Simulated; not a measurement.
# GaAsH₂ (triplet): PBE, r2SCAN, PBE0, B3LYP, wB97M-V, B2PLYP over vertical spin and charge gaps, cc-pVTZ, part 2 of 3

Gaussian basis; cc-pVTZ, all electrons in the functionals, frozen cores in the correlation of double hybrids and RPA. The steps go on from the part before.

## 14. PBE0, charge 0, quintet

in.yaml

```yaml
crystal:
  periodic: [false, false, false]
  atoms:
    - {symbol: Ga, position_ang: [0.000000, 0.032957, 1.279135]}
    - {symbol: As, position_ang: [0.000000, 0.007896, -1.202706]}
    - {symbol: H, position_ang: [0.000000, -1.523797, -1.192496]}
    - {symbol: H, position_ang: [0.000000, -1.342833, 2.108760]}
basis:
  gaussian: {orbitals: cc-pVTZ}
magnetization: {spin_polarized: true, initial_magnetization: 4}
hamiltonian: {xc: {name: PBE0}}
output: {forces: true, orbitals: {seedname: orbitals}}
```

Run with:

```console
> dft run in.yaml --threads 2 --pin off --events-out ev --progress --plain --max-ram 16896MiB --backend cuda --devices 0, --max-vram 18GiB
```

Standard output:

```text
Functional definition: PBE0
  name "PBE0"
  cite "Adamo & Barone, J. Chem. Phys. 110, 6158 (1999) doi:10.1063/1.478522"
  cite "Perdew, Burke & Ernzerhof, Phys. Rev. Lett. 77, 3865 (1996) doi:10.1103/PhysRevLett.77.3865"
  parent pbe
  parameter a = 0.25
  parameter kappa = 0.804
  parameter beta = 0.06672455060314922
  exchange = (1 - a)*pbe_x(kappa = kappa, mu = beta*pi^2/3) + a*exact_x
  correlation = pbe_c(beta = beta)
727 factors; integrals over basis functions are off by at most 1.3e-3 eV
mean field evaluation 1: about -113233.7960 eV, gradient 1.2e1 eV
mean field evaluation 2: about -113233.7258 eV, gradient 1.2e1 eV
mean field evaluation 4: about -113234.5661 eV, gradient 8.1e-1 eV
mean field evaluation 8: about -113234.5946 eV, gradient 3.8e-2 eV
mean field evaluation 16: about -113234.5946 eV, gradient 7.3e-5 eV
mean field -113234.59460805 eV, -4161.2945986808 hartree, gradient 7.3e-5 eV, S^2 6.011937; 0 other end points of the search recorded, 0 dependent functions left out
the calculation of the forces begins
reference -113234.59463836 eV, -4161.2945997949 hartree; 35, 31 occupied and 79, 83 virtual orbitals, 727 factors
Total energy: -113234.59463836 eV, -4161.2945997949 hartree
Atom 0 at     0.000000     0.032957     1.279135 Å, force    -0.000000     1.267410     1.983936 eV/Å
Atom 1 at     0.000000     0.007896    -1.202706 Å, force     0.000000    -0.782184    -1.120821 eV/Å
Atom 2 at     0.000000    -1.523797    -1.192496 Å, force     0.000000     0.072919    -0.455473 eV/Å
Atom 3 at     0.000000    -1.342833     2.108760 Å, force     0.000000    -0.558145    -0.407642 eV/Å
Dipole moment:     0.000000    -0.122755    -0.591711 e Å
```

Run time: 1.6 s. Hardware: 1 × H100 (card shared with other runs) with 2 threads of AMD EPYC 7R13, shared host; peak host memory 0.81 GiB.

From the report: ⟨S²⟩ of the determinant 6.012 (pure quintet: 6.00).

From charge 0, triplet: +3.516 eV.

## 15. PBE0, charge 1, doublet

Changes to in.yaml since step 14:

```diff
@@ -9,4 +9,5 @@
   gaussian: {orbitals: cc-pVTZ}
-magnetization: {spin_polarized: true, initial_magnetization: 4}
+total_charge: 1
+magnetization: {spin_polarized: true, initial_magnetization: 1}
 hamiltonian: {xc: {name: PBE0}}
-output: {forces: true, orbitals: {seedname: orbitals}}
+output: {orbitals: {seedname: orbitals}}
```

Launched as before.

Standard output, cut to the lines that bear on the results:

```text
Functional definition: PBE0
  name "PBE0"
  cite "Adamo & Barone, J. Chem. Phys. 110, 6158 (1999) doi:10.1063/1.478522"
  cite "Perdew, Burke & Ernzerhof, Phys. Rev. Lett. 77, 3865 (1996) doi:10.1103/PhysRevLett.77.3865"
  parent pbe
[...]
726 factors; integrals over basis functions are off by at most 1.3e-3 eV
[...]
mean field -113230.55661582 eV, -4161.1462052036 hartree, gradient 4.4e-5 eV, S^2 0.766907; 2 other end points of the search recorded, 0 dependent functions left out
reference -113230.55664648 eV, -4161.1462063301 hartree; 33, 32 occupied and 81, 82 virtual orbitals, 726 factors
Total energy: -113230.55664648 eV, -4161.1462063301 hartree
```

It took 1.8 s on 1 × H100 (card shared with other runs) with 2 threads of AMD EPYC 7R13, shared host; peak host memory 0.81 GiB.

From the report: ⟨S²⟩ of the determinant 0.767 (pure doublet: 0.75).

From charge 0, triplet: +7.554 eV.

## 16. PBE0, charge 1, quartet

Changes to in.yaml since step 15:

```diff
@@ -10,3 +10,3 @@
 total_charge: 1
-magnetization: {spin_polarized: true, initial_magnetization: 1}
+magnetization: {spin_polarized: true, initial_magnetization: 3}
 hamiltonian: {xc: {name: PBE0}}
```

The command is unchanged.

Standard output, cut to the lines that bear on the results:

```text
Functional definition: PBE0
  name "PBE0"
  cite "Adamo & Barone, J. Chem. Phys. 110, 6158 (1999) doi:10.1063/1.478522"
  cite "Perdew, Burke & Ernzerhof, Phys. Rev. Lett. 77, 3865 (1996) doi:10.1103/PhysRevLett.77.3865"
  parent pbe
[...]
726 factors; integrals over basis functions are off by at most 1.3e-3 eV
[...]
mean field -113229.05304513 eV, -4161.0909499998 hartree, gradient 7.5e-5 eV, S^2 3.764990; 0 other end points of the search recorded, 0 dependent functions left out
reference -113229.05307631 eV, -4161.0909511457 hartree; 34, 31 occupied and 80, 83 virtual orbitals, 726 factors
Total energy: -113229.05307631 eV, -4161.0909511457 hartree
```

Run time: 2 s. Hardware: 1 × H100 (card shared with other runs) with 2 threads of AMD EPYC 7R13, shared host; peak host memory 0.81 GiB.

From the report: ⟨S²⟩ of the determinant 3.765 (pure quartet: 3.75).

From charge 0, triplet: +9.058 eV.

## 17. B3LYP, charge 0, triplet

Changes to in.yaml since step 16:

```diff
@@ -9,5 +9,3 @@
   gaussian: {orbitals: cc-pVTZ}
-total_charge: 1
-magnetization: {spin_polarized: true, initial_magnetization: 3}
-hamiltonian: {xc: {name: PBE0}}
-output: {orbitals: {seedname: orbitals}}
+magnetization: {spin_polarized: true, initial_magnetization: 2}
+hamiltonian: {xc: {name: B3LYP}}
```

Launched as before.

Standard output, cut to the lines that bear on the results:

```text
Functional definition: B3LYP
  name "B3LYP"
  cite "Stephens, Devlin, Chabalowski & Frisch, J. Phys. Chem. 98, 11623 (1994) doi:10.1021/j100096a001"
  cite "Becke, Phys. Rev. A 38, 3098 (1988) doi:10.1103/PhysRevA.38.3098"
  cite "Lee, Yang & Parr, Phys. Rev. B 37, 785 (1988) doi:10.1103/PhysRevB.37.785"
  cite "Vosko, Wilk & Nusair, Can. J. Phys. 58, 1200 (1980) doi:10.1139/p80-159"
[...]
727 factors; integrals over basis functions are off by at most 1.3e-3 eV
[...]
mean field -113255.04831343 eV, -4162.0462584897 hartree, gradient 4.0e-5 eV, S^2 2.004873; 1 other end points of the search recorded, 0 dependent functions left out
reference -113255.04853549 eV, -4162.0462666502 hartree; 34, 32 occupied and 80, 82 virtual orbitals, 727 factors
Total energy: -113255.04853549 eV, -4162.0462666502 hartree
```

Wall time 2 s (1 × H100 (card shared with other runs) with 2 threads of AMD EPYC 7R13, shared host); peak host memory 0.81 GiB.

From the report: ⟨S²⟩ of the determinant 2.005 (pure triplet: 2.00).

## 18. B3LYP, charge 0, singlet

Changes to in.yaml since step 17:

```diff
@@ -9,3 +9,3 @@
   gaussian: {orbitals: cc-pVTZ}
-magnetization: {spin_polarized: true, initial_magnetization: 2}
+magnetization: {spin_polarized: true, initial_magnetization: 0}
 hamiltonian: {xc: {name: B3LYP}}
```

Run with:

```console
> dft run in.yaml --threads 1 --pin off --events-out ev --progress --plain --max-ram 2816MiB --backend cpu
```

Standard output, cut to the lines that bear on the results:

```text
Functional definition: B3LYP
  name "B3LYP"
  cite "Stephens, Devlin, Chabalowski & Frisch, J. Phys. Chem. 98, 11623 (1994) doi:10.1021/j100096a001"
  cite "Becke, Phys. Rev. A 38, 3098 (1988) doi:10.1103/PhysRevA.38.3098"
  cite "Lee, Yang & Parr, Phys. Rev. B 37, 785 (1988) doi:10.1103/PhysRevB.37.785"
  cite "Vosko, Wilk & Nusair, Can. J. Phys. 58, 1200 (1980) doi:10.1139/p80-159"
[...]
727 factors; integrals over basis functions are off by at most 1.3e-3 eV
[...]
mean field -113255.04310717 eV, -4162.0460671629 hartree, gradient 3.5e-6 eV, S^2 0.450903; 13 other end points of the search recorded, 0 dependent functions left out
reference -113255.04332150 eV, -4162.0460750396 hartree; 33, 33 occupied and 81, 81 virtual orbitals, 727 factors
Total energy: -113255.04332150 eV, -4162.0460750396 hartree
```

Wall time 40 s (1 thread of AMD EPYC 7R13, shared host); peak memory 0.4 GiB.

From the report: ⟨S²⟩ of the determinant 0.451 (pure singlet: 0.00).

From charge 0, triplet: +0.005 eV.

## 19. B3LYP, charge 0, quintet

Changes to in.yaml since step 18:

```diff
@@ -9,3 +9,3 @@
   gaussian: {orbitals: cc-pVTZ}
-magnetization: {spin_polarized: true, initial_magnetization: 0}
+magnetization: {spin_polarized: true, initial_magnetization: 4}
 hamiltonian: {xc: {name: B3LYP}}
```

Run with:

```console
> dft run in.yaml --threads 2 --pin off --events-out ev --progress --plain --max-ram 16896MiB --backend cuda --devices 0, --max-vram 18GiB
```

Standard output, cut to the lines that bear on the results:

```text
Functional definition: B3LYP
  name "B3LYP"
  cite "Stephens, Devlin, Chabalowski & Frisch, J. Phys. Chem. 98, 11623 (1994) doi:10.1021/j100096a001"
  cite "Becke, Phys. Rev. A 38, 3098 (1988) doi:10.1103/PhysRevA.38.3098"
  cite "Lee, Yang & Parr, Phys. Rev. B 37, 785 (1988) doi:10.1103/PhysRevB.37.785"
  cite "Vosko, Wilk & Nusair, Can. J. Phys. 58, 1200 (1980) doi:10.1139/p80-159"
[...]
727 factors; integrals over basis functions are off by at most 1.3e-3 eV
[...]
mean field -113251.36303745 eV, -4161.9108270953 hartree, gradient 8.0e-5 eV, S^2 6.009196; 0 other end points of the search recorded, 0 dependent functions left out
reference -113251.36325907 eV, -4161.9108352398 hartree; 35, 31 occupied and 79, 83 virtual orbitals, 727 factors
Total energy: -113251.36325907 eV, -4161.9108352398 hartree
```

Run time: 1.3 s. Hardware: 1 × H100 (card shared with other runs) with 2 threads of AMD EPYC 7R13, shared host; peak host memory 0.8 GiB.

From the report: ⟨S²⟩ of the determinant 6.009 (pure quintet: 6.00).

From charge 0, triplet: +3.685 eV.

## 20. B3LYP, charge 1, doublet

Changes to in.yaml since step 19:

```diff
@@ -9,3 +9,4 @@
   gaussian: {orbitals: cc-pVTZ}
-magnetization: {spin_polarized: true, initial_magnetization: 4}
+total_charge: 1
+magnetization: {spin_polarized: true, initial_magnetization: 1}
 hamiltonian: {xc: {name: B3LYP}}
```

Same command.

Standard output, cut to the lines that bear on the results:

```text
Functional definition: B3LYP
  name "B3LYP"
  cite "Stephens, Devlin, Chabalowski & Frisch, J. Phys. Chem. 98, 11623 (1994) doi:10.1021/j100096a001"
  cite "Becke, Phys. Rev. A 38, 3098 (1988) doi:10.1103/PhysRevA.38.3098"
  cite "Lee, Yang & Parr, Phys. Rev. B 37, 785 (1988) doi:10.1103/PhysRevB.37.785"
  cite "Vosko, Wilk & Nusair, Can. J. Phys. 58, 1200 (1980) doi:10.1139/p80-159"
[...]
726 factors; integrals over basis functions are off by at most 1.3e-3 eV
[...]
mean field -113247.51333962 eV, -4161.7693533093 hartree, gradient 4.3e-5 eV, S^2 0.760740; 3 other end points of the search recorded, 0 dependent functions left out
reference -113247.51356356 eV, -4161.7693615392 hartree; 33, 32 occupied and 81, 82 virtual orbitals, 726 factors
Total energy: -113247.51356356 eV, -4161.7693615392 hartree
```

Run time: 2.1 s. Hardware: 1 × H100 (card shared with other runs) with 2 threads of AMD EPYC 7R13, shared host; peak host memory 0.8 GiB.

From the report: ⟨S²⟩ of the determinant 0.761 (pure doublet: 0.75).

From charge 0, triplet: +7.535 eV.

## 21. B3LYP, charge 1, quartet

Changes to in.yaml since step 20:

```diff
@@ -10,3 +10,3 @@
 total_charge: 1
-magnetization: {spin_polarized: true, initial_magnetization: 1}
+magnetization: {spin_polarized: true, initial_magnetization: 3}
 hamiltonian: {xc: {name: B3LYP}}
```

The command is unchanged.

Standard output, cut to the lines that bear on the results:

```text
Functional definition: B3LYP
  name "B3LYP"
  cite "Stephens, Devlin, Chabalowski & Frisch, J. Phys. Chem. 98, 11623 (1994) doi:10.1021/j100096a001"
  cite "Becke, Phys. Rev. A 38, 3098 (1988) doi:10.1103/PhysRevA.38.3098"
  cite "Lee, Yang & Parr, Phys. Rev. B 37, 785 (1988) doi:10.1103/PhysRevB.37.785"
  cite "Vosko, Wilk & Nusair, Can. J. Phys. 58, 1200 (1980) doi:10.1139/p80-159"
[...]
726 factors; integrals over basis functions are off by at most 1.3e-3 eV
[...]
mean field -113245.91826726 eV, -4161.7107354816 hartree, gradient 4.9e-5 eV, S^2 3.761537; 0 other end points of the search recorded, 0 dependent functions left out
reference -113245.91848751 eV, -4161.7107435754 hartree; 34, 31 occupied and 80, 83 virtual orbitals, 726 factors
Total energy: -113245.91848751 eV, -4161.7107435754 hartree
```

It took 2.2 s on 1 × H100 (card shared with other runs) with 2 threads of AMD EPYC 7R13, shared host; peak host memory 0.8 GiB.

From the report: ⟨S²⟩ of the determinant 3.762 (pure quartet: 3.75).

From charge 0, triplet: +9.130 eV.

## 22. wB97M-V, charge 0, triplet

Changes to in.yaml since step 21:

```diff
@@ -9,4 +9,4 @@
   gaussian: {orbitals: cc-pVTZ}
-total_charge: 1
-magnetization: {spin_polarized: true, initial_magnetization: 3}
-hamiltonian: {xc: {name: B3LYP}}
+magnetization: {spin_polarized: true, initial_magnetization: 2}
+hamiltonian: {xc: {name: wB97M-V}}
+output: {orbitals: {seedname: orbitals}}
```

The command is unchanged.

Standard output, cut to the lines that bear on the results:

```text
Functional definition: wB97M-V
  name "wB97M-V"
  cite "Mardirossian & Head-Gordon, J. Chem. Phys. 144, 214110 (2016) doi:10.1063/1.4952647"
  cite "Becke, J. Chem. Phys. 107, 8554 (1997) doi:10.1063/1.475007"
  cite "Vydrov & Van Voorhis, J. Chem. Phys. 133, 244103 (2010) doi:10.1063/1.3521275"
  # Of w^i u^j: cxij and so on, Table III.
[...]
  gx(w, u) = 1 - cx + cx01*u + cx10*w
[...]
727 factors; integrals over basis functions are off by at most 1.3e-3 eV
184 factors; integrals over basis functions are off by at most 1.5e-5 eV
[...]
mean field -113245.95989989 eV, -4161.7122654524 hartree, gradient 7.1e-5 eV, S^2 2.006697; 1 other end points of the search recorded, 0 dependent functions left out
reference -113245.95993992 eV, -4161.7122669235 hartree; 34, 32 occupied and 80, 82 virtual orbitals, 727 factors
Total energy: -113245.95993992 eV, -4161.7122669235 hartree
```

Run time: 2.5 s. Hardware: 1 × H100 (card shared with other runs) with 2 threads of AMD EPYC 7R13, shared host; peak host memory 0.89 GiB.

From the report: ⟨S²⟩ of the determinant 2.007 (pure triplet: 2.00).

## 23. wB97M-V, charge 0, singlet

Changes to in.yaml since step 22:

```diff
@@ -9,4 +9,4 @@
   gaussian: {orbitals: cc-pVTZ}
-magnetization: {spin_polarized: true, initial_magnetization: 2}
+magnetization: {spin_polarized: true, initial_magnetization: 0}
 hamiltonian: {xc: {name: wB97M-V}}
-output: {orbitals: {seedname: orbitals}}
+output: {forces: true, orbitals: {seedname: orbitals}}
```

Run with:

```console
> dft run in.yaml --threads 1 --pin off --events-out ev --progress --plain --max-ram 2816MiB --backend cpu
```

Standard output:

```text
Functional definition: wB97M-V
  name "wB97M-V"
  cite "Mardirossian & Head-Gordon, J. Chem. Phys. 144, 214110 (2016) doi:10.1063/1.4952647"
  cite "Becke, J. Chem. Phys. 107, 8554 (1997) doi:10.1063/1.475007"
  cite "Vydrov & Van Voorhis, J. Chem. Phys. 133, 244103 (2010) doi:10.1063/1.3521275"
  # Of w^i u^j: cxij and so on, Table III.
  parameter omega = 0.3/bohr
  parameter cx = 0.15
  parameter cx01 = 1.007
  parameter cx10 = 0.259
  parameter css00 = 0.443
  parameter css04 = -1.437
  parameter css10 = -4.535
  parameter css20 = -3.390
  parameter css43 = 4.278
  parameter cos00 = 1.000
  parameter cos10 = 1.358
  parameter cos20 = 2.924
  parameter cos21 = -8.812
  parameter cos60 = -1.390
  parameter cos61 = 9.142
  parameter b = 6.0
  parameter c = 0.01
  gx(w, u) = 1 - cx + cx01*u + cx10*w
  gss(w, u) = css00 + css04*u^4 + css10*w + css20*w^2 + css43*w^4*u^3
  gos(w, u) = cos00 + cos10*w + (cos20 + cos21*u)*w^2 + (cos60 + cos61*u)*w^6
  exchange = spin_sum(e_x_unif_sr(omega)*gx(b97_w, b97_u_x)) + cx*exact_x_sr(omega) + exact_x_lr(omega)
  correlation = spin_sum(e_c_pw_mod_same_spin*gss(b97_w, b97_u_same))
      + integral(e_c_pw_mod_opposite_spin*gos(b97_w_opposite, b97_u_opposite)) + vv10(b, c)
727 factors; integrals over basis functions are off by at most 1.3e-3 eV
184 factors; integrals over basis functions are off by at most 1.5e-5 eV
mean field evaluation 1: about -113243.6941 eV, gradient 1.6e1 eV
mean field evaluation 2: about -113243.8307 eV, gradient 1.8e1 eV
mean field evaluation 4: about -113245.7287 eV, gradient 6.2e-1 eV
mean field evaluation 8: about -113245.7438 eV, gradient 8.2e-2 eV
mean field evaluation 16: about -113245.7441 eV, gradient 8.6e-4 eV
mean field evaluation 32: about -113245.7536 eV, gradient 3.1e-5 eV
mean field evaluation 64: about -113245.0201 eV, gradient 4.1e0 eV
mean field -113245.88841318 eV, -4161.7096383643 hartree, gradient 1.4e-6 eV, S^2 1.005308; 8 other end points of the search recorded, 0 dependent functions left out
the calculation of the forces begins
reference -113245.88845330 eV, -4161.7096398386 hartree; 33, 33 occupied and 81, 81 virtual orbitals, 727 factors
Total energy: -113245.88845330 eV, -4161.7096398386 hartree
Atom 0 at     0.000000     0.032957     1.279135 Å, force     0.000000    -0.112353    -0.033708 eV/Å
Atom 1 at     0.000000     0.007896    -1.202706 Å, force     0.000000    -0.139952     0.132383 eV/Å
Atom 2 at     0.000000    -1.523797    -1.192496 Å, force    -0.000000     0.128343    -0.002895 eV/Å
Atom 3 at     0.000000    -1.342833     2.108760 Å, force    -0.000000     0.123962    -0.095780 eV/Å
Dipole moment:     0.000000     0.017822     0.082814 e Å
```

It took 2.4 min on 1 thread of AMD EPYC 7R13, shared host; peak memory 0.57 GiB.

From the report: ⟨S²⟩ of the determinant 1.005 (pure singlet: 0.00). The determinant of wB97M-V (⟨S²⟩ 1.01) is far from a pure spin state, so its energy mixes those of several spin states; that is harmless only where they are near-degenerate.

From charge 0, triplet: +0.071 eV.

## 24. wB97M-V, charge 0, quintet

Changes to in.yaml since step 23:

```diff
@@ -9,3 +9,3 @@
   gaussian: {orbitals: cc-pVTZ}
-magnetization: {spin_polarized: true, initial_magnetization: 0}
+magnetization: {spin_polarized: true, initial_magnetization: 4}
 hamiltonian: {xc: {name: wB97M-V}}
```

Run with:

```console
> dft run in.yaml --threads 2 --pin off --events-out ev --progress --plain --max-ram 16896MiB --backend cuda --devices 0, --max-vram 18GiB
```

Standard output:

```text
Functional definition: wB97M-V
  name "wB97M-V"
  cite "Mardirossian & Head-Gordon, J. Chem. Phys. 144, 214110 (2016) doi:10.1063/1.4952647"
  cite "Becke, J. Chem. Phys. 107, 8554 (1997) doi:10.1063/1.475007"
  cite "Vydrov & Van Voorhis, J. Chem. Phys. 133, 244103 (2010) doi:10.1063/1.3521275"
  # Of w^i u^j: cxij and so on, Table III.
  parameter omega = 0.3/bohr
  parameter cx = 0.15
  parameter cx01 = 1.007
  parameter cx10 = 0.259
  parameter css00 = 0.443
  parameter css04 = -1.437
  parameter css10 = -4.535
  parameter css20 = -3.390
  parameter css43 = 4.278
  parameter cos00 = 1.000
  parameter cos10 = 1.358
  parameter cos20 = 2.924
  parameter cos21 = -8.812
  parameter cos60 = -1.390
  parameter cos61 = 9.142
  parameter b = 6.0
  parameter c = 0.01
  gx(w, u) = 1 - cx + cx01*u + cx10*w
  gss(w, u) = css00 + css04*u^4 + css10*w + css20*w^2 + css43*w^4*u^3
  gos(w, u) = cos00 + cos10*w + (cos20 + cos21*u)*w^2 + (cos60 + cos61*u)*w^6
  exchange = spin_sum(e_x_unif_sr(omega)*gx(b97_w, b97_u_x)) + cx*exact_x_sr(omega) + exact_x_lr(omega)
  correlation = spin_sum(e_c_pw_mod_same_spin*gss(b97_w, b97_u_same))
      + integral(e_c_pw_mod_opposite_spin*gos(b97_w_opposite, b97_u_opposite)) + vv10(b, c)
727 factors; integrals over basis functions are off by at most 1.3e-3 eV
184 factors; integrals over basis functions are off by at most 1.5e-5 eV
mean field evaluation 1: about -113241.5571 eV, gradient 1.1e1 eV
mean field evaluation 2: about -113242.0723 eV, gradient 7.3e0 eV
mean field evaluation 4: about -113242.2716 eV, gradient 4.9e-1 eV
mean field evaluation 8: about -113242.2938 eV, gradient 6.1e-2 eV
mean field evaluation 16: about -113242.2940 eV, gradient 5.1e-4 eV
mean field -113242.29401888 eV, -4161.5775468102 hartree, gradient 3.0e-5 eV, S^2 6.011429; 0 other end points of the search recorded, 0 dependent functions left out
the calculation of the forces begins
reference -113242.29405678 eV, -4161.5775482030 hartree; 35, 31 occupied and 79, 83 virtual orbitals, 727 factors
Total energy: -113242.29405678 eV, -4161.5775482030 hartree
Atom 0 at     0.000000     0.032957     1.279135 Å, force     0.000000     1.094905     2.298844 eV/Å
Atom 1 at     0.000000     0.007896    -1.202706 Å, force     0.000000    -0.912879    -1.332926 eV/Å
Atom 2 at     0.000000    -1.523797    -1.192496 Å, force    -0.000000     0.203621    -0.442586 eV/Å
Atom 3 at     0.000000    -1.342833     2.108760 Å, force    -0.000000    -0.385647    -0.523332 eV/Å
Dipole moment:     0.000000    -0.095085    -0.625247 e Å
```

Wall time 2.5 s (1 × H100 (card shared with other runs) with 2 threads of AMD EPYC 7R13, shared host); peak host memory 0.89 GiB.

From the report: ⟨S²⟩ of the determinant 6.011 (pure quintet: 6.00).

From charge 0, triplet: +3.666 eV.

## 25. wB97M-V, charge 1, doublet

Changes to in.yaml since step 24:

```diff
@@ -9,4 +9,5 @@
   gaussian: {orbitals: cc-pVTZ}
-magnetization: {spin_polarized: true, initial_magnetization: 4}
+total_charge: 1
+magnetization: {spin_polarized: true, initial_magnetization: 1}
 hamiltonian: {xc: {name: wB97M-V}}
-output: {forces: true, orbitals: {seedname: orbitals}}
+output: {orbitals: {seedname: orbitals}}
```

Same command.

Standard output, cut to the lines that bear on the results:

```text
Functional definition: wB97M-V
  name "wB97M-V"
  cite "Mardirossian & Head-Gordon, J. Chem. Phys. 144, 214110 (2016) doi:10.1063/1.4952647"
  cite "Becke, J. Chem. Phys. 107, 8554 (1997) doi:10.1063/1.475007"
  cite "Vydrov & Van Voorhis, J. Chem. Phys. 133, 244103 (2010) doi:10.1063/1.3521275"
  # Of w^i u^j: cxij and so on, Table III.
[...]
  gx(w, u) = 1 - cx + cx01*u + cx10*w
[...]
726 factors; integrals over basis functions are off by at most 1.3e-3 eV
184 factors; integrals over basis functions are off by at most 1.5e-5 eV
[...]
mean field -113238.46847493 eV, -4161.4369606631 hartree, gradient 2.6e-5 eV, S^2 0.761254; 2 other end points of the search recorded, 0 dependent functions left out
reference -113238.46852067 eV, -4161.4369623438 hartree; 33, 32 occupied and 81, 82 virtual orbitals, 726 factors
Total energy: -113238.46852067 eV, -4161.4369623438 hartree
```

Run time: 4 s. Hardware: 1 × H100 (card shared with other runs) with 2 threads of AMD EPYC 7R13, shared host; peak host memory 0.89 GiB.

From the report: ⟨S²⟩ of the determinant 0.761 (pure doublet: 0.75).

From charge 0, triplet: +7.491 eV.

(Part 2 of 3 ends here.)
